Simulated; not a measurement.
**WC: stress in a strained cell**

WC is deformed so: equal xx and yy strain of +2 %. What stress and forces result, by LAPW, PAW and all-electron datasets made for the crystal?

Method: DFT PBE, scalar-relativistic.

## 1. The structure to begin with

The structure is hexagonal, space group P-6m2 (No. 187). The conventional cell has a = 2.901 Å, b = 2.901 Å, c = 2.829 Å, α = 90.00°, β = 90.00°, γ = 120.00°. Around W (site symmetry -6m2) lie 6 C at 2.19 Å. Around C (site symmetry -6m2) lie 6 W at 2.19 Å.

As a file:

```xyz
2
Lattice="2.9005 0.0000 0.0000 -1.4503 2.5119 0.0000 0.0000 0.0000 2.8290" Properties=species:S:1:pos:R:3 pbc="T T T"
W     0.0000    0.0000    0.0000
C     1.4503    0.8373    1.4145
```

Atoms are numbered in the order of the input: W1, C2.

## 2. After the deformation

Space group P-6m2 before, P-6m2 after.

## 3. All-electron LAPW

Contents of input.yaml:

```yaml
crystal:
  lattice:
    - [2.9585114647, 0.0, 0.0]
    - [-1.4792557324, 2.5621460858, 0.0]
    - [0.0, 0.0, 2.829]
  atoms:
    - { symbol: W, position: [0.0, 0.0, 0.0] }
    - { symbol: C, position: [0.6666666667, 0.3333333333, 0.5] }
kpoints:
  mp_grid: { grid: [13, 13, 12] }
  band_path:
    path:
      - [0.0, 0.0, 0.0]
      - [0.5, 0.0, 0.0]
      - [0.3333333333, 0.3333333333, 0.0]
      - [0.0, 0.0, 0.0]
      - [0.0, 0.0, 0.5]
      - [0.5, 0.0, 0.5]
      - [0.3333333333, 0.3333333333, 0.5]
      - [0.0, 0.0, 0.5]
      - [0.5, 0.0, 0.5]
    npoints: 5
scf:
  occupations: { method: fermi_dirac, width: 0.05 }
hamiltonian:
  xc: pbe
  pseudopotentials: { kind: all_electron, lapw: { basis_error: 0.001 } }
output:
  forces: true
  stress: true
  eigenvalues: true
```

Command:

```sh
$ dft run input.yaml --threads 1 --pin off --max-ram 3072MiB --backend cpu --events-out ev --progress --plain --runs-dir out
```

Log, cut to the lines that bear on the results:

```text
LAPW: plane waves up to 9.276 Å⁻¹, error target 1.0e-3 eV per atom; small_component_spin mean_spin; C in spheres of 0.916 Å, 6 of its electrons in bands, Dirac shells []; W in spheres of 1.302 Å, 44 of its electrons in bands, Dirac shells []
[...]
Pseudopotentials: kind: all_electron
Pseudopotential: W, LAPW, valence charge 44, Koelling and Harmon's equation, gaussian nucleus
Pseudopotential: C, LAPW, valence charge 6, Koelling and Harmon's equation, gaussian nucleus
Functional definition: PBE
[...]
Crystal: 2 atoms, lattice volume = 21.444 Å³
Basis set: ecut = 327.7918647786656 eV, 291 PW (Γ), exchange–correlation at level 2
Bands: 30, of which v1, the nominal top of the filled ones, is band 25 counted from 1 (24 counted from 0)
Symmetry: 12 space group operations
Space group: P-6m2 (ITA 187), of the structure as read, at distance tolerance 2.8e-5 Å
k-points: 147 of 2028 (time reversal used)
[...]
SCF iter   1: F=—  HF=-440240.898962 eV  |F-HF|=—  |Δ(HF+E_count)|=         —  Δρ=1.23e-1  dr2=4.05e0  ethr=8.11e-3  ⟨swp⟩=2.0  Hψ=27304  notcnv=0
[...]
the basis was enlarged: its passes take 877.6 KiB over the memory plan, 1 of 1 planned eigensolver slots
[...]
SCF iter   8: F=-440239.360361 eV  HF=-440239.360361 eV  |F-HF|=6.98e-10  |Δ(HF+E_count)|=   5.06e-9  Δρ=4.38e-6  dr2=1.95e-9  ethr=2.57e-10  ⟨swp⟩=2.6  Hψ=13085  notcnv=0
[...]
NSCF: frozen V_eff on 41 k-points
SCF converged after 8 iterations
Free energy (F): -440239.360361 eV
[...]
E sigma→0 (E₀):  -440239.359018 eV
Entropy (-TS):   -0.002685 eV (-1.343 meV/atom)
Fermi energy:    24.744913 eV
[...]
--- Forces (eV/Å), atoms counted from 1 ---
  atom   1  W      0.00000000    -0.00000000     0.00000000
  atom   2  C     -0.00000000     0.00000000     0.00000000
[...]
--- Stress (GPa, compression-positive) ---
       -9.857541       0.000000       0.000000
        0.000000      -9.857541       0.000000
        0.000000       0.000000       1.745608
  P = ⅓ Tr σ = -5.9898 GPa (-59.898 kbar)
--- Band table (eV; the first three rows and the last of 147) ---
[...]
```

Wall time 34 s (1 thread of Intel Xeon 6975P-C (Granite Rapids), shared host); peak memory 0.48 GiB.

Result: pressure -5.99 GPa; no gap.

## 4. PAW with frozen cores

Contents of input.yaml:

```yaml
crystal:
  lattice:
    - [2.9585114647, 0.0, 0.0]
    - [-1.4792557324, 2.5621460858, 0.0]
    - [0.0, 0.0, 2.829]
  atoms:
    - { symbol: W, position: [0.0, 0.0, 0.0] }
    - { symbol: C, position: [0.6666666667, 0.3333333333, 0.5] }
kpoints:
  mp_grid: { grid: [13, 13, 12] }
scf:
  occupations: { method: fermi_dirac, width: 0.05 }
hamiltonian:
  xc: pbe
  pseudopotentials: { kind: paw }
output:
  forces: true
  stress: true
  eigenvalues: true
  efg: { contact_densities: true }
```

Command:

```sh
$ dft run input.yaml --threads 1 --pin off --max-ram 3072MiB --backend cpu --events-out ev --progress --plain --runs-dir out
```

Log, cut to the lines that bear on the results:

```text
W: output.efg is read without spin–orbit coupling, which moves field gradients at and beside such atoms by some per cent and up to a factor of two; PAW files take it under magnetization.noncollinear and magnetization.spin_orbit
[...]
Pseudopotentials: kind: paw
Pseudopotential: W, paw, valence charge 14, recommended cutoff 420 eV (normal)
Pseudopotential: C, paw, valence charge 4, recommended cutoff 420 eV (normal)
[... 1 set-up line as earlier in the session ...]
[...]
Crystal: 2 atoms, lattice volume = 21.444 Å³
Basis set: ecut = 420 eV, 405 PW (Γ), exchange–correlation on 40×40×40 points (8 copies of the dense FFT grid, shifted against one another)
Bands: 13, of which v1, the nominal top of the filled ones, is band 9 counted from 1 (8 counted from 0)
[... 2 set-up lines as earlier in the session ...]
[...]
--- Forces (eV/Å), atoms counted from 1 ---
  atom   1  W      0.00000000     0.00000000     0.00000000
  atom   2  C     -0.00000000     0.00000000     0.00000000
[...]
--- Stress (GPa, compression-positive) ---
       -9.976335       0.000000       0.000000
        0.000000      -9.976335       0.000000
        0.000000       0.000000       1.606838
  P = ⅓ Tr σ = -6.1153 GPa (-61.153 kbar)
--- PAW observables at the nuclei: V_zz in 10²¹ V/m², potentials from the cell's mean, atoms counted from 1 ---
  atom   1  W  V_zz =   -16.612753   η = 0.0000   by run symmetry: allowed
            electrostatic potential = -14817.171989 V   contact ρ = 8822018.657476 e/Å³
  atom   2  C  V_zz =    -0.014625   η = 0.0000   by run symmetry: allowed
            electrostatic potential = -430.898707 V   contact ρ = 868.195572 e/Å³
--- Band table (eV; the first three rows and the last of 147) ---
  k-point 0: bands = ["-54.1718", "-18.1448", "-18.1243", "-18.1243", "5.6186", "15.7138", "16.4778", "16.4778", "20.1032", "22.9516", "22.9516", "25.3377", "25.3377"]
[...]
```

Wall time 2.9 s (1 thread of Intel Xeon 6975P-C (Granite Rapids), shared host); peak memory 0.44 GiB.

In short: pressure -6.12 GPa; no gap; Vzz W1 -16.61 (η = 0.00), C2 -0.01 (η = 0.00) (10²¹ V/m²).

## 5. All-electron PAW on datasets made for the crystal

input.yaml: that of step 4 with these lines changed.

```diff
@@ -14,3 +14,3 @@
   xc: pbe
-  pseudopotentials: { kind: paw }
+  pseudopotentials: { kind: all_electron, datasets: crystal }
 output:
```

Command:

```sh
$ dft run input.yaml --threads 1 --pin off --max-ram 3072MiB --backend cpu --events-out ev --progress --plain --runs-dir out
```

Log, cut to the lines that bear on the results:

```text
[...]
band count auto-derived: 15 (N_el = 18.0; filled up to band 9; 13 by the electrons, moments and atoms)
W: output.efg is read without spin–orbit coupling, which moves field gradients at and beside such atoms by some per cent and up to a factor of two; PAW files take it under magnetization.noncollinear and magnetization.spin_orbit
[...]
[... 1 set-up line as earlier in the session ...]
Pseudopotential: W, paw, valence charge 28, recommended cutoff 340 eV (normal), Koelling and Harmon's equation, gaussian nucleus
Pseudopotential: C, paw, valence charge 4, recommended cutoff 340 eV (normal), Koelling and Harmon's equation, gaussian nucleus
[... 1 set-up line as earlier in the session ...]
[...]
Crystal: 2 atoms, lattice volume = 21.444 Å³
Basis set: ecut = 340 eV, 315 PW (Γ), exchange–correlation on 36×36×36 points (8 copies of the dense FFT grid, shifted against one another)
[...]
  atom   1  W      0.00000000    -0.00000000     0.00000000
  atom   2  C     -0.00000000     0.00000000     0.00000000
[...]
--- Stress (GPa, compression-positive) ---
       -9.859270       0.000000       0.000000
        0.000000      -9.859270       0.000000
        0.000000       0.000000       1.741715
  P = ⅓ Tr σ = -5.9923 GPa (-59.923 kbar)
  It holds what live shells' own plane waves past their cutoff add
--- PAW observables at the nuclei: V_zz in 10²¹ V/m², potentials from the cell's mean, atoms counted from 1 ---
  atom   1  W  V_zz =   -16.012767   η = 0.0000   by run symmetry: allowed
            electrostatic potential = -14817.108978 V   contact ρ = 8817680.576627 e/Å³
  atom   2  C  V_zz =    -0.033632   η = 0.0000   by run symmetry: allowed
            electrostatic potential = -430.942245 V   contact ρ = 868.342782 e/Å³
--- Band table (eV; the first three rows and the last of 147) ---
  k-point 0: bands = ["-49.2522", "-13.2327", "-13.2127", "-13.2127", "10.5351", "20.6314", "21.3962", "21.3962", "25.0196", "27.8724", "27.8724", "30.2529", "30.2529"]
[...]
```

Wall time 22 s (1 thread of Intel Xeon 6975P-C (Granite Rapids), shared host); peak memory 0.94 GiB.

Read from it: pressure -5.99 GPa; no gap; Vzz W1 -16.01 (η = 0.00), C2 -0.03 (η = 0.00) (10²¹ V/m²).

## 6. Stress and forces compared

Stress (GPa, compression positive):

| method | xx | yy | zz | yz | xz | xy |
| --- | --- | --- | --- | --- | --- | --- |
| LAPW | -9.86 | -9.86 | 1.75 | 0.00 | 0.00 | 0.00 |
| PAW | -9.98 | -9.98 | 1.61 | 0.00 | 0.00 | 0.00 |
| crystal datasets | -9.86 | -9.86 | 1.74 | 0.00 | 0.00 | 0.00 |

| method | pressure (GPa) | Vzz W1 (10²¹ V/m²) | Vzz C2 (10²¹ V/m²) | SCF cycles, all passes |
| --- | --- | --- | --- | --- |
| LAPW | -5.99 | – | – | 8 |
| PAW | -6.12 | -16.61 | -0.01 | 6 |
| crystal datasets | -5.99 | -16.01 | -0.03 | 10 |

## 7. Outcome

| quantity | value |
| --- | --- |
| pressure | LAPW -5.99, PAW -6.12, crystal datasets -5.99 GPa |
| largest shear or deviatoric stress (LAPW) | 7.74 GPa |

What this shows: The largest part of the stress beyond the pressure is 7.74 GPa in size, in the zz component; the atoms are carried along and not relaxed. No run of the undeformed cell stands beside it, so the pressure holds what the given cell had before the change. PAW: stress within 0.14 GPa of LAPW. Crystal datasets: stress within 0.01 GPa of LAPW. Spin-orbit coupling is left out, though the cell holds W; in elements this heavy it can shift bands and gaps by tenths of an eV.
